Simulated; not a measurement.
BaTiO3:

```
Ba Ti O
1.0
    -3.99980    0.00000    0.00000
     0.00000    0.00000   -4.01800
     0.00000   -7.99960    0.00000
Ba Ti O
2 2 6
Direct
  0.00144 0.02304 0.50759
  0.99856 0.97696 0.99241
  0.48033 0.56319 0.23580
  0.51967 0.47281 0.76420
  0.49380 0.96597 0.25815
  0.50620 0.00203 0.74185
  0.50761 0.49933 0.50744
  0.49239 0.47067 0.99256
  0.01522 0.48841 0.27113
  0.98478 0.48159 0.72887
```

Base run:

```yaml
Program: an electronic-structure code
Functional: LDA
Potentials_or_basis: built-in PAW
Cutoff: 420 eV
Density_cutoff: 1680 eV
k_mesh: 7 × 7 × 4
Occupations: fermi-dirac, width 0.05 eV
Spin: no spin polarisation
Hubbard_terms: Ti d U = 5 eV
```

Its results: band gap on the k mesh 1.83 eV, indirect (least direct gap 2.00 eV); pressure 0.9 GPa; largest force 6.948 eV/Å.

**Question.** After a change of settings the same cell gave: band gap on the k mesh 2.28 eV, indirect (least direct gap 2.45 eV); pressure 9.1 GPa; largest force 7.465 eV/Å. Which change was it?
A. functional from LDA to r2SCAN; cutoff from 420 eV to 500 eV; density cutoff from 1680 eV to 2000 eV; hubbard terms from Ti d U = 5 eV to Ti d U = 1 eV
B. hubbard terms from Ti d U = 5 eV to none; hubbard projectors from ortho-atomic (the default) to none
C. functional from LDA to r2SCAN; cutoff from 420 eV to 500 eV; density cutoff from 1680 eV to 2000 eV

**Answer.** C.

r2SCAN gives the wider gap, since meta-GGAs in the generalised Kohn-Sham scheme recover part of the derivative discontinuity.

Caveats: the k mesh misses the band edges, so the gap on the mesh is wider than the one along the path; spin-orbit coupling is left out, which moves the levels of the heavy elements; the PAW data sets come from PBE, with cores solved anew for the run's functional, which leaves a small shift of forces and pressure; forces of over 1 eV/Å show positions far from the minimum, so gaps and moduli don't describe the material at rest.

Not every run made on this cell is shown here.

Wall-clock times with 10 atoms in the input: LDA band structure, 64 s; LDA+U band structure, 80 s; r2SCAN+U band structure (2 runs), 82 s to 1.8 min each. They ran on 4 threads of Arm Neoverse V1 or Arm Neoverse V2. Launch command: `dft run input.yaml --threads 4 --pin off --max-ram 11264MiB --backend cpu --events-out ev --progress --plain --runs-dir out`. Each time covers all that its run computed. The hosts were shared, so the times are rough. The program was a development build.
